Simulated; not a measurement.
# BN: energy over two strains, part 2 of 3

A grid of calculations on BN (P4_2/mnm, No. 136; 8 atoms in the cell), to see where the energy is lowest and how it rises around there.

DFT PBEsol, scalar-relativistic, plane waves, PAW. The steps go on from the part before.

### Step 3. Relaxing cell and atoms

input.yaml reads:

```yaml
crystal:
  lattice:
    - [4.424223, 0.0, 0.0]
    - [0.0, 4.424223, 0.0]
    - [0.0, 0.0, 2.550356]
  atoms:
    - { symbol: B, position: [0.174283, 0.825717, 0.5] }
    - { symbol: B, position: [0.325717, 0.325717, 0.0] }
    - { symbol: B, position: [0.674283, 0.674283, 0.0] }
    - { symbol: B, position: [0.825717, 0.174283, 0.5] }
    - { symbol: "N", position: [0.812601, 0.812601, 0.5] }
    - { symbol: "N", position: [0.312601, 0.687399, 0.0] }
    - { symbol: "N", position: [0.687399, 0.312601, 0.0] }
    - { symbol: "N", position: [0.187399, 0.187399, 0.5] }
basis:
  ecutwfc: 520.0
kpoints:
  mp_grid: { grid: [6, 6, 10] }
hamiltonian:
  xc: pbesol
  pseudopotentials: { kind: paw, paw: { folder: soft_1 } }
scf:
  occupations: { method: gaussian, width: 0.02 }
output:
  forces: true
  stress: true
  eigenvalues: true
relax:
  adjacent_minimum: "off"
  f_tol: 0.005
  max_steps: 80
  cell: { stress_tol: 0.05 }
```

On the command line:

```
$ dft run input.yaml --threads 2 --pin off --max-ram 4096MiB --backend cpu --events-out ev --progress --plain --runs-dir out
```

The log of the run:

```text
Warning: <dir> the record states the generating functional pbe (its physics header spells it `PBE`), which answers neither for hamiltonian.xc's functional nor for the pbesol family's — results may be inconsistent (PPs are generated against a specific XC)
Warning: <dir> the record states the generating functional pbe (its physics header spells it `PBE`), which answers neither for hamiltonian.xc's functional nor for the pbesol family's — results may be inconsistent (PPs are generated against a specific XC)
Warning: RAYON_NUM_THREADS=2 ignored (pool sized by the plan → 2); use --threads N
[... 7 set-up lines as earlier in the session ...]
Crystal: 8 atoms, lattice volume = 49.920 Å³
Basis set: ecut = 520 eV, 1341 PW (Γ), exchange–correlation on 72×72×40 points (8 copies of the dense FFT grid, shifted against one another)
Bands: 24, of which v1, the nominal top of the filled ones, is band 16 counted from 1 (15 counted from 0)
[... 2 set-up lines as earlier in the session ...]
k-points: 60 of 360
[... 10 set-up lines as earlier in the session ...]
SCF iter   1: F=—  HF=-2137.200637 eV  |F-HF|=—  |Δ(HF+E_count)|=         —  Δρ=1.38e-1  dr2=8.00e0  ethr=3.10e-3  ⟨swp⟩=6.0  Hψ=6570  notcnv=0
preconditioner: auto → none  [insulator: Δε(μ)=6.094 eV  Ē_g=17.617 eV  σ=0.020 eV  W_gap=1.00  n_scr=10 (ndim 8)  ℏωp=29.7 eV  f_vac=0.000  D(μ)=0.00/eV (n_scr^D=0)  ε∞_Penn≈3.8]
SCF iter   2: F=—  HF=-2134.708977 eV  |F-HF|=—  |Δ(HF+E_count)|=    2.49e0  Δρ=6.08e-2  dr2=9.97e-1  ethr=3.10e-3  ⟨swp⟩=3.0  Hψ=3529  notcnv=0  defer=141
SCF iter   3: F=—  HF=-2134.476145 eV  |F-HF|=—  |Δ(HF+E_count)|=   2.33e-1  Δρ=2.13e-2  dr2=1.32e-1  ethr=3.10e-3  ⟨swp⟩=2.1  Hψ=2410  notcnv=0  defer=140
SCF iter   4: F=—  HF=-2134.456107 eV  |F-HF|=—  |Δ(HF+E_count)|=   2.00e-2  Δρ=2.49e-3  dr2=1.28e-3  ethr=4.13e-4  ⟨swp⟩=3.0  Hψ=2588  notcnv=0  defer=140
SCF iter   5: F=—  HF=-2134.456319 eV  |F-HF|=—  |Δ(HF+E_count)|=   2.12e-4  Δρ=3.82e-4  dr2=3.75e-5  ethr=4.01e-6  ⟨swp⟩=2.2  Hψ=2253  notcnv=0  defer=140
SCF iter   6: F=—  HF=-2134.456317 eV  |F-HF|=—  |Δ(HF+E_count)|=   1.98e-6  Δρ=4.57e-5  dr2=5.02e-7  ethr=1.17e-7  ⟨swp⟩=2.2  Hψ=2270  notcnv=0  defer=140
SCF iter   7: F=-2134.456317 eV  HF=-2134.456317 eV  |F-HF|=4.39e-8  |Δ(HF+E_count)|=   1.11e-7  Δρ=1.35e-5  dr2=5.69e-8  ethr=3.13e-10  ⟨swp⟩=10.7  Hψ=7387  notcnv=0
SCF 1 converged in 7 iterations: F = -2134.456317 eV  dr2 = 5.69e-8
relax step   1: F+E_penalty+E_count = -2134.45631679 eV  Δ(F+E_penalty+E_count) = +0.000e0 eV  max|allowed force component| = 6.518e-3 eV/Å  Δτ_max = 0.0000 Å  P = -5.803 GPa  Ω = 49.920 Å³  (7 SCF iters, dr2 threshold 1.00e-7 eV, accepted)
Crystal: 8 atoms, lattice volume = 49.441 Å³
Initial density: handed on by an earlier stage of this run
Initial wavefunctions: those handed on with the density
iter 1 solved again at ethr=7.78e-6 eV; its pass at ethr=3.10e-3 eV (dr2=2.49e-3 eV) is discarded
SCF iter   1: F=—  HF=-2134.469544 eV  |F-HF|=—  |Δ(HF+E_count)|=         —  Δρ=2.33e-3  dr2=2.46e-3  ethr=7.78e-6  ⟨swp⟩=1.8  Hψ=6984  notcnv=0
preconditioner: auto → none  [insulator: Δε(μ)=4.639 eV  Ē_g=17.131 eV  σ=0.020 eV  W_gap=1.00  n_scr=10 (ndim 8)  ℏωp=29.9 eV  f_vac=0.000  D(μ)=0.00/eV (n_scr^D=0)  ε∞_Penn≈4.0]
SCF iter   2: F=—  HF=-2134.468796 eV  |F-HF|=—  |Δ(HF+E_count)|=   7.48e-4  Δρ=8.65e-4  dr2=2.91e-4  ethr=7.68e-6  ⟨swp⟩=2.0  Hψ=2590  notcnv=0
SCF iter   3: F=—  HF=-2134.468724 eV  |F-HF|=—  |Δ(HF+E_count)|=   7.28e-5  Δρ=2.78e-4  dr2=3.59e-5  ethr=9.09e-7  ⟨swp⟩=2.8  Hψ=2539  notcnv=0
SCF iter   4: F=-2134.468718 eV  HF=-2134.468718 eV  |F-HF|=1.59e-7  |Δ(HF+E_count)|=   5.76e-6  Δρ=4.36e-5  dr2=3.57e-7  ethr=2.50e-9  ⟨swp⟩=4.1  Hψ=7169  notcnv=0
SCF 2 converged in 4 iterations: F = -2134.468718 eV  dr2 = 3.57e-7
relax step   2: F+E_penalty+E_count = -2134.46871799 eV  Δ(F+E_penalty+E_count) = -1.240e-2 eV  max|allowed force component| = 2.103e-2 eV/Å  Δτ_max = 0.0005 Å  P = -2.475 GPa  Ω = 49.441 Å³  energy of the carried Pulay correction = +5.437e-5 eV  (4 SCF iters, dr2 threshold 8.00e-7 eV, accepted)
Crystal: 8 atoms, lattice volume = 49.088 Å³
Basis set: ecut = 520 eV, 1317 PW (Γ), exchange–correlation on 72×72×40 points (8 copies of the dense FFT grid, shifted against one another)
iter 1 solved again at ethr=4.29e-6 eV; its pass at ethr=3.10e-3 eV (dr2=1.37e-3 eV) is discarded
SCF iter   1: F=—  HF=-2134.471924 eV  |F-HF|=—  |Δ(HF+E_count)|=         —  Δρ=1.74e-3  dr2=1.36e-3  ethr=4.29e-6  ⟨swp⟩=1.8  Hψ=6777  notcnv=0
preconditioner: auto → none  [insulator: Δε(μ)=4.618 eV  Ē_g=17.209 eV  σ=0.020 eV  W_gap=1.00  n_scr=10 (ndim 8)  ℏωp=30.0 eV  f_vac=0.000  D(μ)=0.00/eV (n_scr^D=0)  ε∞_Penn≈4.0]
SCF iter   2: F=—  HF=-2134.471522 eV  |F-HF|=—  |Δ(HF+E_count)|=   4.02e-4  Δρ=6.59e-4  dr2=1.63e-4  ethr=4.24e-6  ⟨swp⟩=2.0  Hψ=2218  notcnv=0
SCF iter   3: F=—  HF=-2134.471479 eV  |F-HF|=—  |Δ(HF+E_count)|=   4.30e-5  Δρ=2.15e-4  dr2=2.05e-5  ethr=5.11e-7  ⟨swp⟩=2.9  Hψ=2610  notcnv=0
SCF iter   4: F=-2134.471476 eV  HF=-2134.471476 eV  |F-HF|=9.50e-8  |Δ(HF+E_count)|=   2.79e-6  Δρ=3.42e-5  dr2=2.09e-7  ethr=2.50e-9  ⟨swp⟩=4.0  Hψ=6824  notcnv=0
the search or the solves at the SCF's close seem to have found levels that the self-consistency loop had missed (the run counts 1). By its estimate they hold under 1e-12 electrons; where the run keeps them, the occupations were computed again with them
SCF 3 converged in 4 iterations: F = -2134.471476 eV  dr2 = 2.09e-7
relax step   3: F+E_penalty+E_count = -2134.47147646 eV  Δ(F+E_penalty+E_count) = -2.758e-3 eV  max|allowed force component| = 1.118e-2 eV/Å  Δτ_max = 0.0014 Å  P = +0.066 GPa  Ω = 49.088 Å³  energy of the carried Pulay correction = +9.467e-5 eV  (4 SCF iters, dr2 threshold 8.00e-7 eV, accepted)
Crystal: 8 atoms, lattice volume = 49.095 Å³
iter 1 solved again at ethr=1.65e-8 eV; its pass at ethr=3.10e-3 eV (dr2=5.27e-6 eV) is discarded
SCF iter   1: F=—  HF=-2134.471508 eV  |F-HF|=—  |Δ(HF+E_count)|=         —  Δρ=1.39e-4  dr2=6.00e-6  ethr=1.65e-8  ⟨swp⟩=2.1  Hψ=7396  notcnv=0
preconditioner: auto → none  [insulator: Δε(μ)=4.602 eV  Ē_g=17.202 eV  σ=0.020 eV  W_gap=1.00  n_scr=10 (ndim 8)  ℏωp=30.0 eV  f_vac=0.000  D(μ)=0.00/eV (n_scr^D=0)  ε∞_Penn≈4.0]
SCF iter   2: F=—  HF=-2134.471500 eV  |F-HF|=—  |Δ(HF+E_count)|=   8.34e-6  Δρ=5.22e-5  dr2=5.76e-7  ethr=1.65e-8  ⟨swp⟩=2.6  Hψ=2421  notcnv=0
SCF iter   3: F=-2134.471500 eV  HF=-2134.471500 eV  |F-HF|=1.77e-8  |Δ(HF+E_count)|=   8.91e-8  Δρ=1.55e-5  dr2=5.03e-8  ethr=8.73e-10  ⟨swp⟩=4.8  Hψ=5184  notcnv=0
SCF 4 converged in 3 iterations: F = -2134.471500 eV  dr2 = 5.03e-8
relax step   4: F+E_penalty+E_count = -2134.47149965 eV  Δ(F+E_penalty+E_count) = -2.320e-5 eV  max|allowed force component| = 5.272e-3 eV/Å  Δτ_max = 0.0003 Å  P = +0.010 GPa  Ω = 49.095 Å³  energy of the carried Pulay correction = +9.390e-5 eV  (3 SCF iters, dr2 threshold 2.79e-7 eV, accepted)
Crystal: 8 atoms, lattice volume = 49.097 Å³
iter 1 solved again at ethr=7.55e-10 eV; its pass at ethr=3.10e-3 eV (dr2=2.42e-7 eV) is discarded
SCF iter   1: F=—  HF=-2134.471509 eV  |F-HF|=—  |Δ(HF+E_count)|=         —  Δρ=2.79e-5  dr2=2.38e-7  ethr=7.55e-10  ⟨swp⟩=2.3  Hψ=7124  notcnv=0
SCF iter   2: F=—  HF=-2134.471502 eV  |F-HF|=—  |Δ(HF+E_count)|=   6.39e-6  Δρ=1.03e-5  dr2=2.50e-8  ethr=7.45e-10  ⟨swp⟩=2.0  Hψ=2227  notcnv=0
SCF iter   3: F=—  HF=-2134.471502 eV  |F-HF|=—  |Δ(HF+E_count)|=   3.53e-9  Δρ=4.16e-6  dr2=3.54e-9  ethr=7.82e-11  ⟨swp⟩=2.7  Hψ=2528  notcnv=0
SCF iter   4: F=-2134.471502 eV  HF=-2134.471502 eV  |F-HF|=3.50e-11  |Δ(HF+E_count)|=  1.32e-10  Δρ=6.39e-7  dr2=6.24e-11  ethr=5.43e-12  ⟨swp⟩=4.0  Hψ=4478  notcnv=0
SCF 5 converged in 4 iterations: F = -2134.471502 eV  dr2 = 6.24e-11
relax step   5: F+E_penalty+E_count = -2134.47150243 eV  Δ(F+E_penalty+E_count) = -2.775e-6 eV  max|allowed force component| = 2.170e-3 eV/Å  Δτ_max = 0.0001 Å  P = -0.004 GPa  Ω = 49.097 Å³  energy of the carried Pulay correction = +9.369e-5 eV  (4 SCF iters, dr2 threshold 1.74e-9 eV, accepted)
Initial wavefunctions: pseudopotential atomic-orbital guess (no wavefunctions were taken with the density)
iter 1 solved again at ethr=3.66e-8 eV; its pass at ethr=3.10e-3 eV (dr2=1.17e-5 eV) is discarded
SCF iter   1: F=—  HF=-2134.471399 eV  |F-HF|=—  |Δ(HF+E_count)|=         —  Δρ=1.74e-5  dr2=1.30e-8  ethr=3.66e-8  ⟨swp⟩=3.3  Hψ=10867  notcnv=0
SCF iter   2: F=—  HF=-2134.471394 eV  |F-HF|=—  |Δ(HF+E_count)|=   5.82e-6  Δρ=8.78e-6  dr2=3.54e-9  ethr=4.07e-11  ⟨swp⟩=2.0  Hψ=2398  notcnv=0
SCF iter   3: F=—  HF=-2134.471394 eV  |F-HF|=—  |Δ(HF+E_count)|=   7.87e-9  Δρ=1.78e-6  dr2=1.12e-9  ethr=1.11e-11  ⟨swp⟩=2.4  Hψ=2453  notcnv=0
SCF iter   4: F=-2134.471394 eV  HF=-2134.471394 eV  |F-HF|=4.09e-12  |Δ(HF+E_count)|=  3.09e-10  Δρ=2.08e-7  dr2=1.04e-11  ethr=1.00e-12  ⟨swp⟩=3.0  Hψ=5543  notcnv=0
SCF 6 converged in 4 iterations: F = -2134.471394 eV  dr2 = 1.04e-11
relax step   6: F+E_penalty+E_count = -2134.47139356 eV  Δ(F+E_penalty+E_count) = +1.089e-4 eV  max|allowed force component| = 2.158e-3 eV/Å  Δτ_max = 0.0000 Å  P = +0.001 GPa  Ω = 49.097 Å³  stress off target by 3.61e-3 GPa  SCF on the basis re-selected at this cell (its energy is not comparable with the rows above)  (4 SCF iters)
basis re-selected at this cell: Δ(F+E_penalty+E_count) = +1.089e-4 eV, ΔP = +0.005 GPa vs the last step (what re-selecting the basis moved, of the pressure what is left beyond the Pulay correction that the steps carried, after the strain that the cell walked since its last selection, with what the two solves' SCF thresholds leave and, on support functions, any second-order correction that the steps lacked; it is no measure of the basis error at this ecutwfc). This SCF's stress stands 3.61e-3 GPa from its target on what of the cell is left free (relax.cell.stress_tol is 5.00e-2 GPa) and its largest allowed force component is 2.16e-3 eV/Å (relax.f_tol is 5.00e-3 eV/Å): within both
SCF converged after 4 iterations
Free energy (F): -2134.471394 eV
Harris-Foulkes:  -2134.471394 eV  (|F-HF|=4.09e-12)
Internal energy: -2134.471394 eV  (E = F + TS)
E sigma→0 (E₀):  -2134.471394 eV
Fermi energy:    12.877618 eV
--- Per-component energies (eV) ---
  E_band       = 84.121374
  E_kinetic    = 731.978069
  E_local      = -703.437862  (includes V_loc(G=0)·N_el)
  E_nonlocal   = 170.111082
  E_hartree    = 219.068590
  E_xc         = -369.430940
  E_vxc        = -458.528888  (∫ρ·V_xc dr)
  E_paw        = -795.249009  (= ΣΔE_a)
  E_vpaw       = -94.138087  (= ΣTr[D̂ρ^β])
  E_aug_tail   = -0.000125  (compensation charges beyond the density's cutoff)
  E_ewald      = -1387.682437
  E_core_change = 0.171239  (= ΣΔE_core)
  E_smearing   = -0.000000  (= −TS)
  E_closure    = -0.000000  (closes the sum)
  Σ components = -2134.471394   (vs F -2134.471394, Δ=0.00e0)
--- Forces (eV/Å), atoms counted from 1 ---
  atom   1  B     -0.00215843     0.00215843     0.00000000
  atom   2  B      0.00215843     0.00215843     0.00000000
  atom   3  B     -0.00215843    -0.00215843     0.00000000
  atom   4  B      0.00215843    -0.00215843     0.00000000
  atom   5  N      0.00141551     0.00141551     0.00000000
  atom   6  N      0.00141551    -0.00141551     0.00000000
  atom   7  N     -0.00141551     0.00141551     0.00000000
  atom   8  N     -0.00141551    -0.00141551     0.00000000
  max |Σ_I F_I| component: 2.78e-17 eV/Å
--- Stress (GPa, compression-positive) ---
        0.000062       0.000000       0.000000
        0.000000       0.000062       0.000000
        0.000000       0.000000       0.003612
  P = ⅓ Tr σ = 0.0012 GPa (0.012 kbar)
--- Band table (eV; the first three rows and the last of 60) ---
  k-point 0: bands = ["-9.6195", "-5.5098", "-5.5098", "-5.2786", "0.6781", "1.2106", "3.2766", "3.2766", "4.8841", "5.6104", "8.2478", "8.2478", "10.1527", "10.3435", "10.5767", "10.5767", "17.6087", "18.0908", "19.0618", "19.0618", "19.1134", "19.9649", "20.9110", "20.9110"]
  k-point 1: bands = ["-9.4594", "-5.3844", "-5.3844", "-5.1872", "0.7334", "1.3990", "3.4164", "3.4164", "4.7677", "4.9638", "7.5957", "7.5957", "9.5541", "10.1482", "10.4114", "10.4114", "16.8456", "18.6091", "19.2314", "19.2314", "20.0393", "20.0764", "21.6554", "21.7128"]
  k-point 2: bands = ["-8.9857", "-5.0254", "-5.0254", "-4.9713", "0.8139", "1.9578", "3.7141", "3.8106", "3.8106", "4.3397", "6.1425", "6.1425", "8.1917", "9.5261", "9.8821", "9.8821", "15.6101", "19.5843", "19.5843", "20.3715", "20.8455", "20.9703", "23.1289", "23.1289"]
  k-point 59: bands = ["-5.5681", "-5.5681", "-4.2166", "-4.2166", "0.1552", "0.1552", "1.2954", "1.2954", "5.2133", "5.2133", "6.9925", "6.9925", "7.5450", "7.5450", "8.0486", "8.0486", "16.7389", "16.7389", "17.5529", "17.5529", "18.8853", "18.8853", "20.5693", "20.5693"]
--- Relaxed structure (5 steps of the walk, 5 accepted, 1 SCFs on fresh bases) ---
  F+E_penalty+E_count = -2134.47139356 eV   max|allowed force component| = 2.158e-3 eV/Å   (the final SCF, on the basis selected at the relaxed cell)
  cell:  # Å, volume = 49.0967 Å³
    - [4.398225034168889, 1.084743776308688e-34, 0.0]
    - [1.084743776308688e-34, 4.398225034168889, 0.0]
    - [0.0, 0.0, 2.5380337637807253]
  atoms:
    - { symbol: B, position: [0.17413373273908622, 0.8258662672609138, 0.5] }
    - { symbol: B, position: [0.3258662672609137, 0.3258662672609137, 0.0] }
    - { symbol: B, position: [0.6741337327390862, 0.6741337327390862, 0.0] }
    - { symbol: B, position: [0.8258662672609138, 0.17413373273908622, 0.5] }
    - { symbol: N, position: [0.812390951552155, 0.812390951552155, 0.5] }
    - { symbol: N, position: [0.31239095155215496, 0.687609048447845, 0.0] }
    - { symbol: N, position: [0.687609048447845, 0.31239095155215496, 0.0] }
    - { symbol: N, position: [0.18760904844784507, 0.18760904844784507, 0.5] }
```

Wall time 31 s (2 threads of Arm Neoverse N1, shared host); peak memory 0.37 GiB.

The steps of the relaxation:

| step | E - E(step 1) (eV/cell) | largest force component (eV/Å) | pressure (GPa) | volume (Å³) |
| --- | --- | --- | --- | --- |
| 1 | 0.0000 | 0.0065 | -5.80 | 49.92 |
| 2 | -0.0124 | 0.0210 | -2.47 | 49.44 |
| 3 | -0.0152 | 0.0112 | 0.07 | 49.09 |
| 4 | -0.0152 | 0.0053 | 0.01 | 49.09 |
| 5 | -0.0152 | 0.0022 | 0.00 | 49.10 |
| 6 | -0.0151 | 0.0022 | 0.00 | 49.10 |

Step 1 is the start. Step 6 repeats the geometry before it on a plane-wave basis chosen anew for that cell, so its energy need not be comparable with the rows above.

|  | before | after | change |
| --- | --- | --- | --- |
| a (Å) | 4.424 | 4.398 | -0.6 % |
| b (Å) | 4.424 | 4.398 | -0.6 % |
| c (Å) | 2.550 | 2.538 | -0.5 % |
| volume (Å³/atom) | 6.24 | 6.14 | -1.6 % |
| shortest distance (Å) | 1.541 | 1.533 | -0.5 % |
| space group (0.01 Å) | P4_2/mnm | P4_2/mnm | same |

Forces and stress were held to the start's 16 operations: a distortion of lower symmetry was not tested.

### Step 4. Reference cell

input.yaml reads:

```yaml
crystal:
  lattice:
    - [4.3982250342, 0.0, 0.0]
    - [0.0, 4.3982250342, 0.0]
    - [0.0, 0.0, 2.5380337638]
  atoms:
    - { symbol: B, position: [0.1741337327, 0.8258662673, 0.5] }
    - { symbol: B, position: [0.3258662673, 0.3258662673, 0.0] }
    - { symbol: B, position: [0.6741337327, 0.6741337327, 0.0] }
    - { symbol: B, position: [0.8258662673, 0.1741337327, 0.5] }
    - { symbol: "N", position: [0.8123909516, 0.8123909516, 0.5] }
    - { symbol: "N", position: [0.3123909516, 0.6876090484, 0.0] }
    - { symbol: "N", position: [0.6876090484, 0.3123909516, 0.0] }
    - { symbol: "N", position: [0.1876090484, 0.1876090484, 0.5] }
basis:
  ecutwfc: 520.0
kpoints:
  mp_grid: { grid: [6, 6, 10] }
hamiltonian:
  xc: pbesol
  pseudopotentials: { kind: paw, paw: { folder: soft_1 } }
scf:
  occupations: { method: gaussian, width: 0.05 }
output:
  forces: true
  stress: true
  eigenvalues: true
```

On the command line:

```
$ dft run input.yaml --threads 2 --pin off --max-ram 4096MiB --backend cpu --events-out ev --progress --plain --runs-dir out
```

The log of the run, cut to the lines that bear on the results:

```text
Warning: <dir> the record states the generating functional pbe (its physics header spells it `PBE`), which answers neither for hamiltonian.xc's functional nor for the pbesol family's — results may be inconsistent (PPs are generated against a specific XC)
[...]
Warning: RAYON_NUM_THREADS=2 ignored (pool sized by the plan → 2); use --threads N
[...]
[... 4 set-up lines as earlier in the session ...]
[...]
  atom   3  B     -0.00214879    -0.00214879     0.00000000
  atom   4  B      0.00214879    -0.00214879     0.00000000
  atom   5  N      0.00140110     0.00140110     0.00000000
  atom   6  N      0.00140110    -0.00140110     0.00000000
  atom   7  N     -0.00140110     0.00140110     0.00000000
  atom   8  N     -0.00140110    -0.00140110     0.00000000
[...]
--- Stress (GPa, compression-positive) ---
       -0.000653       0.000000       0.000000
        0.000000      -0.000653       0.000000
        0.000000       0.000000       0.002610
  P = ⅓ Tr σ = 0.0004 GPa (0.004 kbar)
--- Band table (eV; the first three rows and the last of 60) ---
[... band rows left out ...]
[...]
```

Wall time 5.7 s (2 threads of Arm Neoverse N1, shared host); peak memory 0.35 GiB.

### Step 5. Plan of the scan

The energy is mapped over two homogeneous strains (x along [1 0 0], y along [0 1 0], z along [0 0 1] of the conventional cell).

- engineering shear strain xz: 9 values from −14.0 to 14.0 %
- normal strain along z: 9 values from −11.00 to 11.00 %

Nothing else is relaxed (fractional coordinates fixed). Energies count from the relaxed crystal. Points are written as (first, second).

Of the runs on the grid, 8 are shown in the steps below; the others differ only in the two coordinates.

### Step 6. Point (−14.0 %, −11.00 %)

Changes to input.yaml since step 4:

```diff
@@ -2,5 +2,5 @@
   lattice:
-    - [4.3982250342, 0.0, 0.0]
+    - [4.3982250342, 0.0, -0.3078757524]
     - [0.0, 4.3982250342, 0.0]
-    - [0.0, 0.0, 2.5380337638]
+    - [-0.1776623635, 0.0, 2.2588500498]
   atoms:
```

On the command line:

```
$ dft run input.yaml --threads 2 --pin off --max-ram 4096MiB --backend cpu --events-out ev --progress --plain --runs-dir out
```

The log of the run, cut to the lines that bear on the results:

```text
Warning: <dir> the record states the generating functional pbe (its physics header spells it `PBE`), which answers neither for hamiltonian.xc's functional nor for the pbesol family's — results may be inconsistent (PPs are generated against a specific XC)
[...]
Warning: RAYON_NUM_THREADS=2 ignored (pool sized by the plan → 2); use --threads N
[...]
[... 4 set-up lines as earlier in the session ...]
[...]
  atom   3  B     -1.16142571    -1.39345696    -2.47903660
  atom   4  B      1.16142571    -1.39345696     2.47903660
  atom   5  N      1.42595856     1.88840609     2.89183437
  atom   6  N      1.42595856    -1.88840609     2.89183437
  atom   7  N     -1.42595856     1.88840609    -2.89183437
  atom   8  N     -1.42595856    -1.88840609    -2.89183437
[...]
--- Stress (GPa, compression-positive) ---
       25.079663       0.000000      62.418988
        0.000000      20.881423       0.000000
       62.418985       0.000000     168.229279
  P = ⅓ Tr σ = 71.3968 GPa (713.968 kbar)
--- Band table (eV; the first three rows and the last of 128) ---
[... band rows left out ...]
[...]
```

Run time: 11 s. Hardware: 2 threads of Arm Neoverse N1, shared host; peak memory 0.4 GiB.

Energy on the map's scale: 475 meV/atom.

### Step 7. The run at (−14.0 %, 0.00 %)

Changes to input.yaml since step 6:

```diff
@@ -4,3 +4,3 @@
     - [0.0, 4.3982250342, 0.0]
-    - [-0.1776623635, 0.0, 2.2588500498]
+    - [-0.1776623635, 0.0, 2.5380337638]
   atoms:
```

On the command line:

```
$ dft run input.yaml --threads 2 --pin off --max-ram 4096MiB --backend cpu --events-out ev --progress --plain --runs-dir out
```

The log of the run, cut to the lines that bear on the results:

```text
Warning: <dir> the record states the generating functional pbe (its physics header spells it `PBE`), which answers neither for hamiltonian.xc's functional nor for the pbesol family's — results may be inconsistent (PPs are generated against a specific XC)
[...]
Warning: RAYON_NUM_THREADS=2 ignored (pool sized by the plan → 2); use --threads N
[...]
[... 4 set-up lines as earlier in the session ...]
[...]
  atom   3  B     -0.19729681    -0.28567102    -0.59377236
  atom   4  B      0.19729681    -0.28567102     0.59377236
  atom   5  N      0.20017620     0.44681111     0.98963730
  atom   6  N      0.20017620    -0.44681111     0.98963730
  atom   7  N     -0.20017620     0.44681111    -0.98963730
  atom   8  N     -0.20017620    -0.44681111    -0.98963730
[...]
--- Stress (GPa, compression-positive) ---
        7.266702       0.000000      49.158911
        0.000000       2.383038       0.000000
       49.158913       0.000000       5.013199
  P = ⅓ Tr σ = 4.8876 GPa (48.876 kbar)
--- Band table (eV; the first three rows and the last of 128) ---
[... band rows left out ...]
[...]
```

It took 11 s on 2 threads of Arm Neoverse N1, shared host; peak memory 0.42 GiB.

On the map this point reads 133 meV/atom.

(Part 2 of 3 ends here.)
